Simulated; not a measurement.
# LiMg3: a listed cell, distorted in several ways

A set of self-consistent runs on LiMg3 under further strains and shifts, swapped elements, distortions that keep the symmetry, other functionals, to map its energy surface near the listed cell.

Program: an electronic-structure code. Level of theory: DFT PBEsol, scalar-relativistic, plane waves, PAW. These are calculated values, not measurements.

### 1 Starting point

Symmetry: Pmm2, No. 25, orthorhombic system. Conventional cell: a = 3.170 Å, b = 5.050 Å, c = 5.410 Å, α = 90.00°, β = 90.00°, γ = 90.00°. Li (site symmetry mm2) has 10 Mg at 3.10 to 3.14 Å and 2 Li at 3.17 Å as nearest neighbours. Mg (site symmetry mm2) has 8 Mg at 3.11 to 3.17 Å and 4 Li at 3.13 to 3.14 Å as nearest neighbours. Mg (site symmetry mm2) is surrounded by 4 Li at 3.11 Å and 8 Mg at 3.11 to 3.17 Å. Mg (site symmetry mm2) is surrounded by 2 Li at 3.10 Å and 10 Mg at 3.11 to 3.17 Å.

As a file:

```
Li Mg
1.0
     3.16986    0.00000    0.00000
     0.00000    5.04986    0.00000
     0.00000    0.00000    5.40973
Li Mg
1 3
Cartesian
  1.5849 0.0000 0.9077
  0.0000 0.0000 3.6156
  0.0000 2.5249 1.7831
  1.5849 2.5249 4.5130
```

The structure comes from the Materials Project (structure only).

### 2 Another functional, on a distorted cell: LDA

The change: strain xx, yy, zz, yz, xz, xy = +0.9, +0.9, +0.9, +0.0, +0.0, +0.0 %.

The input, input.yaml:

```yaml
crystal:
  lattice:
    - [3.1979404803, 0.0, 0.0]
    - [0.0, 5.0946036361, 0.0]
    - [0.0, 0.0, 5.4576591788]
  atoms:
    - { symbol: Li, position: [0.5, 0.0, 0.16779469] }
    - { symbol: Mg, position: [0.0, 0.0, 0.66835975] }
    - { symbol: Mg, position: [0.0, 0.5, 0.32960376] }
    - { symbol: Mg, position: [0.5, 0.5, 0.83424081] }
basis:
  ecutwfc: 420
kpoints:
  mp_grid: { grid: [14, 8, 8] }
hamiltonian:
  xc: lda
scf:
  occupations: { method: gaussian, width: 0.1 }
output:
  forces: true
  stress: true
  eigenvalues: true
  write_density: true
  write_potential: true
  elf: true
  volumetric_format: npy
```

Launch:

```
$ dft run input.yaml --threads 1 --pin off --max-ram 1331MiB --backend cpu --events-out ev --progress --plain --runs-dir out
```

The log of the run:

```text
Warning: RAYON_NUM_THREADS=1 ignored (pool sized by the plan → 1); use --threads N
Engine: dft, x86_64-unknown-linux-gnu
Pseudopotentials: kind: paw
Pseudopotential: Li, paw, valence charge 3, recommended cutoff 420 eV (normal), Li.paw
Pseudopotential: Mg, paw, valence charge 10, recommended cutoff 420 eV (normal), Mg.paw
Functional definition: SPW92
  exchange = slater_x
  correlation = pw_c
Crystal: 4 atoms, lattice volume = 88.917 Å³
Basis set: ecut = 420 eV, 1741 PW (Γ)
Bands: 21, of which v1, the nominal top of the filled ones, is band 17 counted from 1 (16 counted from 0)
Symmetry: 4 space group operations
Space group: Pmm2 (ITA 25), of the structure as read, at distance tolerance 4.5e-5 Å
k-points: 200 of 896 (time reversal used)
Non-local potential: Li, projectors of the file, l = 0: 3, l = 1: 2, l = 2: 1
Non-local potential: Mg, projectors of the file, l = 0: 3, l = 1: 2, l = 2: 1
PAW form: soft (Blöchl's): semilocal exchange-correlation on the pseudo side does not see the compensation charge
PAW frozen core: Mg, regenerated for the run's functional, and the local potential with it (the file was generated under x = pbe(κ = 0.804, μ = 0.2195149727645171), c = pbe(β = 0.06672455060314922))
PAW one-centre angular grid: Li, 110 points (default); XC on 64 Gauss nodes
PAW one-centre angular grid: Mg, 110 points (default); XC on 64 Gauss nodes
Initial density: superposition of atomic densities (neutral atoms: chi_scale 0, normalization atom), corrected by the library's trained network
Initial wavefunctions: pseudopotential atomic-orbital guess
Functional: x = slater, c = lda
SCF iter   1: F=—  HF=-5906.550313 eV  |F-HF|=—  |Δ(HF+E_count)|=         —  Δρ=5.88e-3  dr2=1.13e-2  ethr=1.77e-3  ⟨swp⟩=5.6  Hψ=19803  notcnv=0
preconditioner: auto → Kerker (q_TF=auto, 2.313 Å⁻¹)  [metal: Δε(μ)=0.005 eV  Ē_g=5.101 eV  σ=0.100 eV  W_gap=0.03  n_scr=16 (ndim 8)  ℏωp=10.4 eV  f_vac=0.000  D(μ)=1.79/eV (n_scr^D=8)]
SCF iter   2: F=—  HF=-5906.535728 eV  |F-HF|=—  |Δ(HF+E_count)|=   1.46e-2  Δρ=2.26e-3  dr2=2.69e-3  ethr=3.42e-5  ⟨swp⟩=2.0  Hψ=8537  notcnv=0
SCF iter   3: F=—  HF=-5906.534198 eV  |F-HF|=—  |Δ(HF+E_count)|=   1.53e-3  Δρ=5.98e-4  dr2=5.15e-4  ethr=8.16e-6  ⟨swp⟩=2.3  Hψ=7491  notcnv=0
SCF iter   4: F=—  HF=-5906.534109 eV  |F-HF|=—  |Δ(HF+E_count)|=   8.95e-5  Δρ=1.44e-4  dr2=4.00e-5  ethr=1.56e-6  ⟨swp⟩=2.0  Hψ=4556  notcnv=0
SCF iter   5: F=—  HF=-5906.534094 eV  |F-HF|=—  |Δ(HF+E_count)|=   1.45e-5  Δρ=2.93e-5  dr2=6.05e-7  ethr=1.21e-7  ⟨swp⟩=2.0  Hψ=4865  notcnv=0
SCF iter   6: F=-5906.534095 eV  HF=-5906.534095 eV  |F-HF|=7.88e-9  |Δ(HF+E_count)|=   3.49e-7  Δρ=4.98e-6  dr2=3.66e-8  ethr=3.03e-10  ⟨swp⟩=9.6  Hψ=27305  notcnv=0
SCF 1 converged in 6 iterations: F = -5906.534095 eV  dr2 = 3.66e-8
SCF converged after 6 iterations
Free energy (F): -5906.534095 eV
Harris-Foulkes:  -5906.534095 eV  (|F-HF|=7.88e-9)
Internal energy: -5906.525213 eV  (E = F + TS)
E sigma→0 (E₀):  -5906.529654 eV
Entropy (-TS):   -0.008882 eV (-2.220 meV/atom)
Fermi energy:    4.352135 eV
--- Per-component energies (eV) ---
  E_band       = -1184.622501
  E_kinetic    = 246.411582
  E_local      = -5242.966910  (includes V_loc(G=0)·N_el)
  E_nonlocal   = 256.850969
  E_hartree    = 1888.013145
  E_xc         = -94.218552
  E_vxc        = -122.510270  (∫ρ·V_xc dr)
  E_paw        = -832.745558  (= ΣΔE_a)
  E_vpaw       = -98.438377  (= ΣTr[D̂ρ^β])
  E_aug_tail   = 0.000009  (compensation charges beyond the density's cutoff)
  E_ewald      = -2128.321335
  E_core_change = 0.451438  (= ΣΔE_core)
  E_smearing   = -0.008882  (= −TS)
  E_closure    = -0.000000  (closes the sum)
  Σ components = -5906.534095   (vs F -5906.534095, Δ=0.00e0)
--- Forces (eV/Å), atoms counted from 1 ---
  atom   1  Li    -0.00000000     0.00000000     0.01018037
  atom   2  Mg    -0.00000000     0.00000000    -0.00624512
  atom   3  Mg     0.00000000    -0.00000000    -0.04693526
  atom   4  Mg    -0.00000000     0.00000000     0.04298504
  max |Σ_I F_I| component: 1.50e-5 eV/Å
--- Stress (GPa, compression-positive) ---
       -2.225748       0.000000       0.000000
        0.000000      -2.473072       0.000000
        0.000000       0.000000      -1.675189
  P = ⅓ Tr σ = -2.1247 GPa (-21.247 kbar)
--- Band table (eV; the first three rows and the last of 200) ---
  k-point 0: bands = ["-70.9321", "-70.9190", "-70.9069", "-41.0773", "-38.3680", "-38.3622", "-38.3527", "-38.3454", "-38.3395", "-38.3348", "-38.3331", "-38.3246", "-38.3244", "-1.9517", "2.7416", "2.9049", "3.2014", "4.3390", "7.6236", "8.2158", "8.2857"]
  k-point 1: bands = ["-70.9321", "-70.9190", "-70.9069", "-41.0773", "-38.3671", "-38.3621", "-38.3526", "-38.3456", "-38.3402", "-38.3349", "-38.3332", "-38.3245", "-38.3244", "-1.8824", "1.7900", "3.2731", "3.8570", "4.4935", "6.7854", "7.8549", "9.2004"]
  k-point 2: bands = ["-70.9321", "-70.9191", "-70.9069", "-41.0773", "-38.3645", "-38.3619", "-38.3523", "-38.3459", "-38.3425", "-38.3352", "-38.3335", "-38.3244", "-38.3243", "-1.6802", "0.8849", "3.4872", "4.3467", "5.2805", "5.8555", "7.3669", "10.5679"]
  k-point 199: bands = ["-70.9310", "-70.9181", "-70.9060", "-41.0732", "-38.3735", "-38.3642", "-38.3591", "-38.3457", "-38.3455", "-38.3426", "-38.3367", "-38.3308", "-38.3271", "3.3291", "3.6390", "3.6568", "4.0971", "4.1156", "4.3153", "4.3962", "6.2238"]
```

It took 12 s on 1 thread of an x86-64 CPU, shared host; peak memory 0.63 GiB.

Density in a lattice plane of the grid's cell (edges 3.20 and 5.46 Å, at 0.000 of the third edge), which holds Li and Mg.

Values in e/Å³, 12 rows by 8 columns:
```
 0.08  0.07  0.07  0.07  0.07  0.07  0.07  0.07
 0.17  0.13  0.10  0.09  0.09  0.09  0.10  0.13
 6.81  1.74  0.15  0.10  0.10  0.10  0.15  1.74
29.54  8.73  0.24  0.10  0.10  0.10  0.24  8.73
 6.84  1.81  0.14  0.09  0.09  0.09  0.14  1.81
 0.15  0.12  0.09  0.08  0.07  0.08  0.09  0.12
 0.09  0.08  0.07  0.06  0.06  0.06  0.07  0.08
 0.07  0.07  0.06  0.06  0.07  0.06  0.06  0.07
 0.06  0.06  0.06  0.33  1.65  0.33  0.06  0.06
 0.05  0.05  0.07  2.26  8.80  2.26  0.07  0.05
 0.05  0.05  0.06  0.39  1.80  0.39  0.06  0.05
 0.06  0.06  0.06  0.06  0.07  0.06  0.06  0.06
```
Columns run along the first of these edges and rows up along the second, over one cell in 8 and 12 even steps from the bottom left corner. Atoms in the plane (fractional): Li at (0.50, 0.17), Mg at (0.00, 0.67).

ELF in the same plane.

Ten even steps from ' ' (0.03) to '@' (0.98):
```
==========----::----========
::::--==++++++++++++++==--::
    ..::==++******++==::..  
::..    ::==******==::    ..
====--    --++**++--    --==
::----::  ::++**++::  ::----
..::--::  ..==++==..  ::--::
--==--..  ::==++==::  ..--==
::::..  ..--======--..  ..::
      ..--==========--..    
::::--========--========--::
****++++==--::::::--==++++**
****++==::..      ..::==++**
**++==::              ::==++
++==--    ..++##++..    --==
==--..    ++@@@@@@++    ..--
----..    **@@@@@@**    ..--
----..    --##%%##--    ..--
----::..    ......    ..::--
====----..          ..----==
```
Columns run along the first of these edges and rows up along the second, over one cell in 14 and 20 even steps from the bottom left corner. Atoms in the plane (fractional): Li at (0.50, 0.17), Mg at (0.00, 0.67).

Both are smooth fields of the valence electrons: close to the nuclei they are not physical.

The highest ELF values outside the cores: 0.73 between the atoms, 1.8 Å from Mg.

### 3 Substitution of an element, cell strained: Mg → Ca, first probe

The change: Ca takes all sites of Mg, and lengths are scaled by 1.114 as a first guess of the size; strain xx, yy, zz, yz, xz, xy = +4.9, +7.6, +0.3, +0.0, +0.0, +0.0 %; atoms moved by 0.06 Å root mean square, at most 0.10 Å.

The input, input.yaml:

```yaml
crystal:
  lattice:
    - [3.7063250215, 0.0, 0.0]
    - [0.0, 6.0549218437, 0.0]
    - [0.0, 0.0, 6.0441185704]
  atoms:
    - { symbol: Li, position: [0.5, 0.0, 0.1752041441] }
    - { symbol: Ca, position: [0.0, 0.0, 0.6502697266] }
    - { symbol: Ca, position: [0.0, 0.5, 0.3400853625] }
    - { symbol: Ca, position: [0.5, 0.5, 0.8344397768] }
basis:
  ecutwfc: 420
kpoints:
  mp_grid: { grid: [6, 4, 4] }
hamiltonian:
  xc: pbesol
scf:
  occupations: { method: gaussian, width: 0.1 }
output:
  forces: true
  stress: true
  eigenvalues: true
```

Launch:

```
$ dft run input.yaml --threads 1 --pin off --max-ram 1331MiB --backend cpu --events-out ev --progress --plain --runs-dir out
```

The log of the run (excerpt; [...] marks lines left out):

```text
Warning: RAYON_NUM_THREADS=1 ignored (pool sized by the plan → 1); use --threads N
[...]
Pseudopotentials: kind: paw
Pseudopotential: Li, paw, valence charge 3, recommended cutoff 420 eV (normal), Li.paw
Pseudopotential: Ca, paw, valence charge 10, recommended cutoff 420 eV (normal), Ca.paw
Functional definition: PBEsol
[...]
Crystal: 4 atoms, lattice volume = 135.639 Å³
[...]
  atom   1  Li     0.00000000     0.00000000    -0.09349150
  atom   2  Ca     0.00000000     0.00000000     0.28998286
  atom   3  Ca     0.00000000     0.00000000    -0.36851517
  atom   4  Ca     0.00000000     0.00000000     0.17202024
[...]
--- Stress (GPa, compression-positive) ---
        1.002506       0.000000       0.000000
        0.000000       1.160734       0.000000
        0.000000       0.000000       2.742050
  P = ⅓ Tr σ = 1.6351 GPa (16.351 kbar)
--- Band table (eV; the first three rows and the last of 36) ---
[... band rows left out ...]
[...]
```

It took 3 s on 1 thread of an x86-64 CPU, shared host; peak memory 0.42 GiB.

### 4 One element swapped, cell strained: Mg → Ca

input.yaml: that of step 3 with these lines changed.

```diff
@@ -13,3 +13,3 @@
 kpoints:
-  mp_grid: { grid: [6, 4, 4] }
+  mp_grid: { grid: [12, 8, 8] }
 hamiltonian:
@@ -22 +22,2 @@
   eigenvalues: true
+  populations: true
```

Launch:

```
$ dft run input.yaml --threads 1 --pin off --max-ram 1331MiB --backend cpu --events-out ev --progress --plain --runs-dir out
```

The log of the run (excerpt; [...] marks lines left out):

```text
Warning: RAYON_NUM_THREADS=1 ignored (pool sized by the plan → 1); use --threads N
[...]
Pseudopotentials: kind: paw
Pseudopotential: Li, paw, valence charge 3, recommended cutoff 420 eV (normal), Li.paw
Pseudopotential: Ca, paw, valence charge 10, recommended cutoff 420 eV (normal), Ca.paw
Functional definition: PBEsol
[...]
Crystal: 4 atoms, lattice volume = 135.639 Å³
[...]
--- Stress (GPa, compression-positive) ---
        1.497448       0.000000       0.000000
        0.000000       0.898825       0.000000
        0.000000       0.000000       2.558260
  P = ⅓ Tr σ = 1.6515 GPa (16.515 kbar)
--- Band table (eV; the first three rows and the last of 175) ---
[... band rows left out ...]
[...]
--- Löwdin populations: 4 sites ---
  site symbol       q [e]
     0     Li      3.3061
     1     Ca      9.3638
     2     Ca      9.3996
     3     Ca      9.4711
  spilling = 0.044222 (of n_electrons = 33.000000)
```

It took 18 s on 1 thread of an x86-64 CPU, shared host; peak memory 0.68 GiB.

By site:

```
atom  Löwdin electrons
 Li1              3.31
 Ca2              9.36
 Ca3              9.40
 Ca4              9.47
```

The Löwdin counts miss 1.46 of the 33 electrons, which the atomic orbitals do not span, so they are no charges.

### 5 A change within a subgroup

What differs from the listed cell: strain xx, yy, zz, yz, xz, xy = +2.9, +4.1, +2.3, +0.3, +0.2, -0.6 %; atoms moved by 0.15 Å root mean square, at most 0.22 Å.

The input, input.yaml:

```yaml
crystal:
  lattice:
    - [3.260513429, -0.0197482001, 0.0067517923]
    - [-0.0314606394, 5.2549872488, 0.0167150428]
    - [0.0115227227, 0.0179062029, 5.5321511468]
  atoms:
    - { symbol: Li, position: [0.4729419848, -0.0033129619, 0.1606889736] }
    - { symbol: Mg, position: [-0.0211713117, -0.0147687208, 0.6741899866] }
    - { symbol: Mg, position: [0.0130447584, 0.4967761494, 0.3028833826] }
    - { symbol: Mg, position: [0.5351845685, 0.5213075135, 0.8622366672] }
basis:
  ecutwfc: 420
kpoints:
  mp_grid: { grid: [12, 8, 8] }
hamiltonian:
  xc: pbesol
scf:
  occupations: { method: gaussian, width: 0.1 }
output:
  forces: true
  stress: true
  eigenvalues: true
  populations: true
  write_density: true
  write_potential: true
  elf: true
  volumetric_format: npy
```

Launch:

```
$ dft run input.yaml --threads 1 --pin off --max-ram 1331MiB --backend cpu --events-out ev --progress --plain --runs-dir out
```

The log of the run:

```text
Warning: RAYON_NUM_THREADS=1 ignored (pool sized by the plan → 1); use --threads N
Engine: dft, x86_64-unknown-linux-gnu
Pseudopotentials: kind: paw
Pseudopotential: Li, paw, valence charge 3, recommended cutoff 420 eV (normal), Li.paw
Pseudopotential: Mg, paw, valence charge 10, recommended cutoff 420 eV (normal), Mg.paw
Functional definition: PBEsol
  exchange = pbesol_x
  correlation = pbesol_c
Crystal: 4 atoms, lattice volume = 94.783 Å³
Basis set: ecut = 420 eV, 1869 PW (Γ), exchange–correlation on 48×72×80 points (8 copies of the dense FFT grid, shifted against one another)
Bands: 21, of which v1, the nominal top of the filled ones, is band 17 counted from 1 (16 counted from 0)
Symmetry: 1 space group operations
Space group: P1 (ITA 1), of the structure as read, at distance tolerance 4.6e-5 Å
k-points: 388 of 768 (time reversal used)
Non-local potential: Li, projectors of the file, l = 0: 3, l = 1: 2, l = 2: 1
Non-local potential: Mg, projectors of the file, l = 0: 3, l = 1: 2, l = 2: 1
PAW form: soft (Blöchl's): semilocal exchange-correlation on the pseudo side does not see the compensation charge
PAW frozen core: Mg, regenerated for the run's functional, and the local potential with it (the file was generated under x = pbe(κ = 0.804, μ = 0.2195149727645171), c = pbe(β = 0.06672455060314922))
PAW one-centre angular grid: Li, 110 points (default); XC on 64 Gauss nodes
PAW one-centre angular grid: Mg, 110 points (default); XC on 64 Gauss nodes
Initial density: superposition of atomic densities (neutral atoms: chi_scale 0, normalization atom), corrected by the library's trained network
Initial wavefunctions: pseudopotential atomic-orbital guess
Functional: x = pbesol(κ = 0.804, μ = 0.12345679012345678), c = pbesol(β = 0.046)
SCF iter   1: F=—  HF=-5939.035332 eV  |F-HF|=—  |Δ(HF+E_count)|=         —  Δρ=1.67e-3  dr2=1.82e-3  ethr=1.77e-3  ⟨swp⟩=5.6  Hψ=36118  notcnv=0
preconditioner: auto → Kerker (q_TF=auto, 2.288 Å⁻¹)  [metal: Δε(μ)=0.005 eV  Ē_g=4.917 eV  σ=0.100 eV  W_gap=0.03  n_scr=20 (ndim 8)  ℏωp=10.1 eV  f_vac=0.000  D(μ)=1.59/eV (n_scr^D=8)]
SCF iter   2: F=—  HF=-5939.032994 eV  |F-HF|=—  |Δ(HF+E_count)|=   2.34e-3  Δρ=8.18e-4  dr2=6.43e-4  ethr=5.52e-6  ⟨swp⟩=2.4  Hψ=16633  notcnv=0
SCF iter   3: F=—  HF=-5939.032671 eV  |F-HF|=—  |Δ(HF+E_count)|=   3.23e-4  Δρ=2.08e-4  dr2=8.14e-5  ethr=1.95e-6  ⟨swp⟩=2.0  Hψ=14351  notcnv=0
SCF iter   4: F=—  HF=-5939.032663 eV  |F-HF|=—  |Δ(HF+E_count)|=   8.20e-6  Δρ=1.78e-4  dr2=9.32e-6  ethr=2.47e-7  ⟨swp⟩=2.0  Hψ=14503  notcnv=0
SCF iter   5: F=—  HF=-5939.032647 eV  |F-HF|=—  |Δ(HF+E_count)|=   1.58e-5  Δρ=4.36e-5  dr2=6.95e-7  ethr=2.83e-8  ⟨swp⟩=2.0  Hψ=13181  notcnv=0
SCF iter   6: F=—  HF=-5939.032646 eV  |F-HF|=—  |Δ(HF+E_count)|=   7.12e-7  Δρ=1.49e-5  dr2=8.97e-8  ethr=3.03e-10  ⟨swp⟩=9.8  Hψ=65097  notcnv=0
SCF iter   7: F=-5939.032646 eV  HF=-5939.032646 eV  |F-HF|=4.84e-9  |Δ(HF+E_count)|=   7.51e-8  Δρ=2.80e-6  dr2=4.27e-9  ethr=2.72e-10  ⟨swp⟩=7.3  Hψ=46928  notcnv=0
SCF 1 converged in 7 iterations: F = -5939.032646 eV  dr2 = 4.27e-9
SCF converged after 7 iterations
Free energy (F): -5939.032646 eV
Harris-Foulkes:  -5939.032646 eV  (|F-HF|=4.84e-9)
Internal energy: -5939.024680 eV  (E = F + TS)
E sigma→0 (E₀):  -5939.028663 eV
Entropy (-TS):   -0.007966 eV (-1.992 meV/atom)
Fermi energy:    4.068537 eV
--- Per-component energies (eV) ---
  E_band       = -1196.296708
  E_kinetic    = 244.284962
  E_local      = -5316.952649  (includes V_loc(G=0)·N_el)
  E_nonlocal   = 256.101723
  E_hartree    = 1917.299505
  E_xc         = -93.302973
  E_vxc        = -120.929304  (∫ρ·V_xc dr)
  E_paw        = -863.922543  (= ΣΔE_a)
  E_vpaw       = -93.398270  (= ΣTr[D̂ρ^β])
  E_aug_tail   = 0.000010  (compensation charges beyond the density's cutoff)
  E_ewald      = -2082.709301
  E_core_change = 0.176587  (= ΣΔE_core)
  E_smearing   = -0.007966  (= −TS)
  E_closure    = 0.000000  (closes the sum)
  Σ components = -5939.032646   (vs F -5939.032646, Δ=0.00e0)
--- Forces (eV/Å), atoms counted from 1 ---
  atom   1  Li     0.05904968     0.07212157     0.10624005
  atom   2  Mg     0.12723639     0.32847476    -0.15240795
  atom   3  Mg     0.00442982    -0.04785313     0.68820855
  atom   4  Mg    -0.19071450    -0.35274566    -0.64202987
  max |Σ_I F_I| component: 1.08e-5 eV/Å
--- Stress (GPa, compression-positive) ---
       -2.377180       0.378929      -0.332059
        0.378929      -2.595680      -0.359143
       -0.332059      -0.359143      -0.538268
  P = ⅓ Tr σ = -1.8370 GPa (-18.370 kbar)
--- Band table (eV; the first three rows and the last of 388) ---
  k-point 0: bands = ["-71.6806", "-71.6468", "-71.6152", "-41.7519", "-38.6232", "-38.6229", "-38.6133", "-38.5999", "-38.5872", "-38.5773", "-38.5541", "-38.5506", "-38.5498", "-2.0165", "2.4206", "2.5746", "2.9395", "4.1128", "7.2257", "7.7241", "7.8477"]
  k-point 1: bands = ["-71.6806", "-71.6468", "-71.6153", "-41.7519", "-38.6232", "-38.6229", "-38.6133", "-38.5996", "-38.5872", "-38.5772", "-38.5543", "-38.5507", "-38.5500", "-1.9455", "1.5273", "2.9569", "3.4486", "4.3365", "6.4076", "7.3002", "8.7752"]
  k-point 2: bands = ["-71.6806", "-71.6468", "-71.6153", "-41.7520", "-38.6232", "-38.6229", "-38.6133", "-38.5987", "-38.5872", "-38.5771", "-38.5548", "-38.5507", "-38.5504", "-1.7351", "0.6410", "3.1737", "3.9296", "5.0642", "5.4987", "6.8231", "10.1052"]
  k-point 387: bands = ["-71.6799", "-71.6460", "-71.6147", "-41.7489", "-38.6274", "-38.6220", "-38.6211", "-38.5976", "-38.5918", "-38.5860", "-38.5611", "-38.5532", "-38.5506", "3.0695", "3.1093", "3.4166", "3.8288", "3.9424", "4.0950", "4.1553", "5.7410"]
--- Löwdin populations: 4 sites ---
  site symbol       q [e]
     0     Li      3.1172
     1     Mg      9.4010
     2     Mg      9.4094
     3     Mg      9.4375
  spilling = 0.049544 (of n_electrons = 33.000000)
```

Run time: 31 s. Hardware: 1 thread of an x86-64 CPU, shared host; peak memory 0.93 GiB.

Per atom:

```
atom  Löwdin electrons
 Li1              3.12
 Mg2              9.40
 Mg3              9.41
 Mg4              9.44
```

The Löwdin counts miss 1.64 of the 33 electrons, which the atomic orbitals do not span, so they are no charges.

Density in a lattice plane of the grid's cell (edges 3.26 and 5.53 Å, at 0.985 of the third edge), which holds Li and Mg.

Values in e/Å³, 12 rows by 8 columns:
```
 0.08  0.07  0.07  0.07  0.07  0.07  0.08  0.08
 0.17  0.12  0.09  0.09  0.09  0.09  0.10  0.14
 7.30  1.18  0.13  0.10  0.09  0.10  0.20  3.03
26.50  4.95  0.17  0.09  0.09  0.10  0.43 11.84
 4.73  0.82  0.11  0.08  0.08  0.09  0.16  1.94
 0.12  0.10  0.08  0.07  0.07  0.07  0.08  0.10
 0.08  0.07  0.07  0.06  0.05  0.06  0.07  0.07
 0.06  0.06  0.06  0.05  0.05  0.05  0.06  0.06
 0.05  0.05  0.06  0.37  0.81  0.13  0.05  0.05
 0.05  0.05  0.13  3.50  7.00  1.12  0.06  0.05
 0.05  0.05  0.07  0.81  1.76  0.27  0.05  0.05
 0.06  0.06  0.06  0.06  0.07  0.06  0.06  0.06
```
Columns run along the first of these edges and rows up along the second, over one cell in 8 and 12 even steps from the bottom left corner. Atoms in the plane (fractional): Li at (0.47, 0.16), Mg at (0.98, 0.67).

ELF in the same plane.

Ten even steps from '0' (0.01) to '9' (0.98):
```
44444323344544
23345555555432
00135666664200
21003566641012
44201466520134
23310366410242
23310355410242
44201355410134
21002455431012
00124444443100
33455444444433
66654333345556
66542100123556
55420000001355
54200145200134
43101799820024
32101999930023
32100588610023
43200012000233
44321000012344
```
Columns run along the first of these edges and rows up along the second, over one cell in 14 and 20 even steps from the bottom left corner. Atoms in the plane (fractional): Li at (0.47, 0.16), Mg at (0.98, 0.67).

Both are smooth fields of the valence electrons: close to the nuclei they are not physical.

The highest ELF values outside the cores: 0.77 between the atoms, 1.7 Å from Mg.

(Continued in part 2 of 2.)
